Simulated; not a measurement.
**LiNbF6: ab initio molecular dynamics**

Aim: for LiNbF6, follow short trajectories in a supercell.

Computed with an electronic-structure code (DFT PBE, scalar-relativistic, plane waves, PAW, unless a step's input says otherwise).

## Step 1: Starting point

It takes space group R-3 (No. 148, trigonal). The conventional cell has a = 5.115 Å, b = 5.115 Å, c = 13.671 Å, α = 90.00°, β = 90.00°, γ = 120.00°. Around Li (site symmetry -3) lie 6 F at 1.99 Å. Nb (site symmetry -3) has 6 F at 1.93 Å as nearest neighbours. F (site symmetry 1) has 1 Nb at 1.93 Å and 1 Li at 1.99 Å as nearest neighbours.

As a file:

```cif
data_structure
_symmetry_space_group_name_H-M 'P 1'
_symmetry_Int_Tables_number 1
_cell_length_a 5.4301
_cell_length_b 5.4301
_cell_length_c 5.4301
_cell_angle_alpha 56.192
_cell_angle_beta 56.192
_cell_angle_gamma 56.192
_cell_volume 103.24
loop_
_atom_site_label
_atom_site_type_symbol
_atom_site_fract_x
_atom_site_fract_y
_atom_site_fract_z
_atom_site_occupancy
Li1 Li 0.50000 0.50000 0.50000 1
Nb1 Nb 0.00000 0.00000 0.00000 1
F1 F 0.12814 0.75325 0.36355 1
F2 F 0.36355 0.12814 0.75325 1
F3 F 0.75325 0.36355 0.12814 1
F4 F 0.87186 0.24675 0.63645 1
F5 F 0.63645 0.87186 0.24675 1
F6 F 0.24675 0.63645 0.87186 1
```

Source of the structure: the Materials Project (structure only).

## Step 2: Quick check of gap, pressure and forces

The input, input.yaml:

```yaml
crystal:
  lattice:
    - [2.5573173667, 1.4764678701, 4.5570032415]
    - [-2.5573173667, 1.4764678701, 4.5570032415]
    - [0.0, -2.9529357401, 4.5570032415]
  atoms:
    - { symbol: Li, position: [0.5, 0.5, 0.5] }
    - { symbol: Nb, position: [0.0, 0.0, 0.0] }
    - { symbol: F, position: [0.12814175, 0.75324906, 0.36354659] }
    - { symbol: F, position: [0.36354659, 0.12814175, 0.75324906] }
    - { symbol: F, position: [0.75324906, 0.36354659, 0.12814175] }
    - { symbol: F, position: [0.87185825, 0.24675094, 0.63645341] }
    - { symbol: F, position: [0.63645341, 0.87185825, 0.24675094] }
    - { symbol: F, position: [0.24675094, 0.63645341, 0.87185825] }
basis:
  ecutwfc: 420
kpoints:
  mp_grid: { grid: [6, 6, 6] }
hamiltonian:
  xc: pbe
scf:
  occupations: { method: gaussian, width: 0.1 }
output:
  forces: true
  stress: true
  eigenvalues: true
```

Started as:

```
$ dft run input.yaml --threads 4 --pin off --max-ram 5120MiB --backend cpu --events-out ev --progress --plain --runs-dir out
```

What it wrote, shortened:

```text
Warning: RAYON_NUM_THREADS=4 ignored (pool sized by the plan → 4); use --threads N
[...]
Pseudopotentials: kind: paw
Pseudopotential: Li, paw, valence charge 3, recommended cutoff 420 eV (normal), Li.paw
Pseudopotential: Nb, paw, valence charge 13, recommended cutoff 420 eV (normal), Nb.paw
Pseudopotential: F, paw, valence charge 7, recommended cutoff 420 eV (normal), F.paw
Functional definition: PBE
[...]
Crystal: 8 atoms, lattice volume = 103.238 Å³
Basis set: ecut = 420 eV, 2007 PW (Γ), exchange–correlation on 80×80×80 points (8 copies of the dense FFT grid, shifted against one another)
Bands: 37, of which v1, the nominal top of the filled ones, is band 29 counted from 1 (28 counted from 0)
Symmetry: 6 space group operations
Space group: R-3 (ITA 148), of the structure as read, at distance tolerance 4.7e-5 Å
k-points: 40 of 216
[...]
SCF iter   1: F=—  HF=-9615.643763 eV  |F-HF|=—  |Δ(HF+E_count)|=         —  Δρ=1.59e-3  dr2=1.75e-3  ethr=1.77e-3  ⟨swp⟩=6.7  Hψ=6206  notcnv=0  defer=14
[...]
SCF iter   6: F=-9615.645324 eV  HF=-9615.645324 eV  |F-HF|=4.60e-8  |Δ(HF+E_count)|=   2.61e-7  Δρ=1.09e-5  dr2=9.33e-8  ethr=1.72e-10  ⟨swp⟩=6.4  Hψ=6087  notcnv=0
[...]
SCF converged after 6 iterations
Free energy (F): -9615.645324 eV
[...]
E sigma→0 (E₀):  -9615.645324 eV
Fermi energy:    3.007300 eV
[...]
--- Forces (eV/Å), atoms counted from 1 ---
  atom   1  Li     0.00000000     0.00000000     0.00000000
  atom   2  Nb     0.00000000     0.00000000     0.00000000
  atom   3  F     -0.30326201     0.31830766    -0.31506266
  atom   4  F     -0.12403151    -0.42178643    -0.31506266
  atom   5  F      0.42729352     0.10347878    -0.31506266
  atom   6  F      0.30326201    -0.31830766     0.31506266
  atom   7  F      0.12403151     0.42178643     0.31506266
  atom   8  F     -0.42729352    -0.10347878     0.31506266
[...]
--- Stress (GPa, compression-positive) ---
        0.039680       0.000002      -0.000000
       -0.000002       0.039680      -0.000000
       -0.000000      -0.000000       0.031291
  P = ⅓ Tr σ = 0.0369 GPa (0.369 kbar)
--- Band table (eV; the first three rows and the last of 40) ---
[...]
```

It took 1.1 s on 4 threads of an x86-64 CPU, shared host; peak memory 0.62 GiB.

The cell is taken as given, not relaxed at this level.

## Step 3: Reference: the perfect supercell

The input, input.yaml:

```yaml
crystal:
  lattice:
    - [-2.5573173667, -4.4294036102, 0.0]
    - [2.5573173667, -1.4764678701, -4.5570032415]
    - [5.1146347334, -2.9529357401, 4.5570032415]
  atoms:
    - { symbol: Li, position: [0.5, 0.5, 0.0] }
    - { symbol: Li, position: [0.0, 0.0, 0.5] }
    - { symbol: Nb, position: [0.5, 0.5, 0.5] }
    - { symbol: Nb, position: [0.0, 0.0, 0.0] }
    - { symbol: F, position: [0.61770242, 0.50090677, 0.74584417] }
    - { symbol: F, position: [0.11770242, 0.00090677, 0.24584417] }
    - { symbol: F, position: [0.694851235, 0.813460425, 0.058397825] }
    - { symbol: F, position: [0.194851235, 0.313460425, 0.558397825] }
    - { symbol: F, position: [0.187446345, 0.695758005, 0.940695405] }
    - { symbol: F, position: [0.687446345, 0.195758005, 0.440695405] }
    - { symbol: F, position: [0.38229758, 0.49909323, 0.25415583] }
    - { symbol: F, position: [0.88229758, 0.99909323, 0.75415583] }
    - { symbol: F, position: [0.305148765, 0.186539575, 0.941602175] }
    - { symbol: F, position: [0.805148765, 0.686539575, 0.441602175] }
    - { symbol: F, position: [0.812553655, 0.304241995, 0.059304595] }
    - { symbol: F, position: [0.312553655, 0.804241995, 0.559304595] }
  symmetry: { detect: false }
basis:
  ecutwfc: 420
kpoints:
  mp_grid: { grid: [2, 2, 2], shift: [0.5, 0.5, 0.5] }
hamiltonian:
  xc: pbe
scf:
  occupations: { method: gaussian, width: 0.1 }
output:
  forces: true
  stress: true
  eigenvalues: true
```

Started as:

```
$ dft run input.yaml --threads 4 --pin off --max-ram 5120MiB --backend cpu --events-out ev --progress --plain --runs-dir out
```

What it wrote, shortened:

```text
Warning: RAYON_NUM_THREADS=4 ignored (pool sized by the plan → 4); use --threads N
[...]
[... 5 set-up lines as earlier in the session ...]
[...]
Crystal: 16 atoms, lattice volume = 206.476 Å³
Basis set: ecut = 420 eV, 4035 PW (Γ), exchange–correlation on 72×80×100 points (8 copies of the dense FFT grid, shifted against one another)
Bands: 74, of which v1, the nominal top of the filled ones, is band 58 counted from 1 (57 counted from 0)
Symmetry: 1 space group operations
k-points: 4 of 8 (time reversal used)
[...]
SCF iter   1: F=—  HF=-19231.299692 eV  |F-HF|=—  |Δ(HF+E_count)|=         —  Δρ=1.69e-3  dr2=4.21e-3  ethr=1.77e-3  ⟨swp⟩=6.0  Hψ=1115  notcnv=0  defer=16
[...]
SCF iter   7: F=-19231.301226 eV  HF=-19231.301226 eV  |F-HF|=1.85e-8  |Δ(HF+E_count)|=   4.67e-8  Δρ=3.47e-6  dr2=1.80e-8  ethr=8.62e-11  ⟨swp⟩=9.2  Hψ=1086  notcnv=0
[...]
SCF converged after 7 iterations
Free energy (F): -19231.301226 eV
[...]
E sigma→0 (E₀):  -19231.301226 eV
Fermi energy:    3.021619 eV
[...]
--- Forces (eV/Å), atoms counted from 1 ---
  atom   1  Li    -0.00000178    -0.00000228    -0.00000789
  atom   2  Li     0.00000335    -0.00000536     0.00000310
  atom   3  Nb    -0.00001193    -0.00000040    -0.00000497
  atom   4  Nb     0.00000140    -0.00001356    -0.00000537
  atom   5  F     -0.30490519     0.31792999    -0.31550945
  atom   6  F     -0.30491089     0.31793822    -0.31551563
  atom   7  F     -0.12535942    -0.42038010    -0.31443666
  atom   8  F     -0.12535947    -0.42038123    -0.31443767
[...]
--- Stress (GPa, compression-positive) ---
        0.025716      -0.000061       0.009331
       -0.000064       0.027753      -0.008698
        0.009332      -0.008698       0.011159
  P = ⅓ Tr σ = 0.0215 GPa (0.215 kbar)
--- Band table (eV) ---
[...]
```

Run time: 0.97 s. Hardware: 4 threads of an x86-64 CPU, shared host; peak memory 0.69 GiB.

## Step 4: Molecular dynamics, 1200 K

126 steps of 3 fs with a Langevin thermostat and barostat, velocities drawn for 1200 K, at 1.04 times the reference volume, target pressure 0 GPa.

input.yaml: that of step 3 with these lines changed.

```diff
@@ -2,5 +2,5 @@
   lattice:
-    - [-2.5573173667, -4.4294036102, 0.0]
-    - [2.5573173667, -1.4764678701, -4.5570032415]
-    - [5.1146347334, -2.9529357401, 4.5570032415]
+    - [-2.5909701386, -4.487691921, 0.0]
+    - [2.5909701386, -1.495897307, -4.6169706874]
+    - [5.1819402772, -2.991794614, 4.6169706874]
   atoms:
@@ -22,3 +22,2 @@
     - { symbol: F, position: [0.312553655, 0.804241995, 0.559304595] }
-  symmetry: { detect: false }
 basis:
@@ -30,3 +29,5 @@
 scf:
-  occupations: { method: gaussian, width: 0.1 }
+  occupations: { method: fermi_dirac, width: 0.1034 }
+  lower_state_search: "off"
+  convergence: { dr2_threshold: 1.0e-07 }
 output:
@@ -34,2 +35,10 @@
   stress: true
-  eigenvalues: true
+md:
+  timestep: 3.0
+  n_steps: 126
+  ensemble: npt_langevin
+  temperature: 1200.0
+  initial_velocities: maxwell_boltzmann
+  seed: 35294
+  friction: 0.02
+  pressure: 0.0
```

Started as:

```
$ dft run input.yaml --threads 4 --pin off --max-ram 5120MiB --backend cpu --events-out ev --progress --plain --runs-dir out
```

What it wrote, shortened:

```text
Warning: md: disabling space-group detection — thermal motion breaks the input geometry's symmetry, so no spatial operation reduces the k-mesh or symmetrises the density; time reversal is kept, so that k and −k are solved as one point where they differ and the mesh holds both, and exact [...]
Warning: md.ensemble: scf.convergence.dr2_threshold = 1e-7 eV (the SCF's general default) is looser than the 8e-8 eV advised for a trajectory that moves its cell on the stress, at its friction, temperature and timestep (5e-9 eV for each atom of the cell: 16). What an SCF threshold leaves [...]
Warning: RAYON_NUM_THREADS=4 ignored (pool sized by the plan → 4); use --threads N
[...]
[... 5 set-up lines as earlier in the session ...]
[...]
Crystal: 16 atoms, lattice volume = 214.735 Å³
[...]
SCF iter   1: F=—  HF=-19231.183806 eV  |F-HF|=—  |Δ(HF+E_count)|=         —  Δρ=1.59e-3  dr2=3.30e-3  ethr=1.77e-3  ⟨swp⟩=7.0  Hψ=1127  notcnv=0  defer=13
[...]
md step     0: t =     0.00 fs  T =  1125.0 K  F+E_penalty+E_count = -19231.18546157 eV  E_kin = 2.326680 eV  conserved = -19229.41402092 eV  P_inst = -3.1140 GPa  V = 214.7349 Å³  selection 1  (7 SCF iters)
[...]
md step     3: t =     9.00 fs  T =  1070.9 K  F+E_penalty+E_count = -19230.88676215 eV  E_kin = 2.214739 eV  conserved = -19229.41311782 eV  P_inst = 0.3066 GPa  V = 214.6370 Å³  selection 1  (9 SCF iters)
[...]
md step     6: t =    18.00 fs  T =   985.6 K  F+E_penalty+E_count = -19230.41443864 eV  E_kin = 2.038444 eV  conserved = -19229.41259333 eV  P_inst = 5.4900 GPa  V = 213.4741 Å³  selection 1  (7 SCF iters)
[...]
md step     9: t =    27.00 fs  T =   952.9 K  F+E_penalty+E_count = -19229.92851509 eV  E_kin = 1.970659 eV  conserved = -19229.41205095 eV  P_inst = 5.7794 GPa  V = 212.7601 Å³  selection 1  (7 SCF iters)
[...]
md step    11: t =    33.00 fs  T =  1086.9 K  F+E_penalty+E_count = -19229.59304090 eV  E_kin = 2.247923 eV  conserved = -19229.41407552 eV  P_inst = 3.6769 GPa  V = 212.6928 Å³  selection 1  (7 SCF iters)
md step    12: t =    36.00 fs  T =  1094.7 K  F+E_penalty+E_count = -19229.41112335 eV  E_kin = 2.264071 eV  conserved = -19229.41394589 eV  P_inst = 2.6042 GPa  V = 212.5639 Å³  selection 1  (7 SCF iters)
```

(Continued in part 2 of 2.)
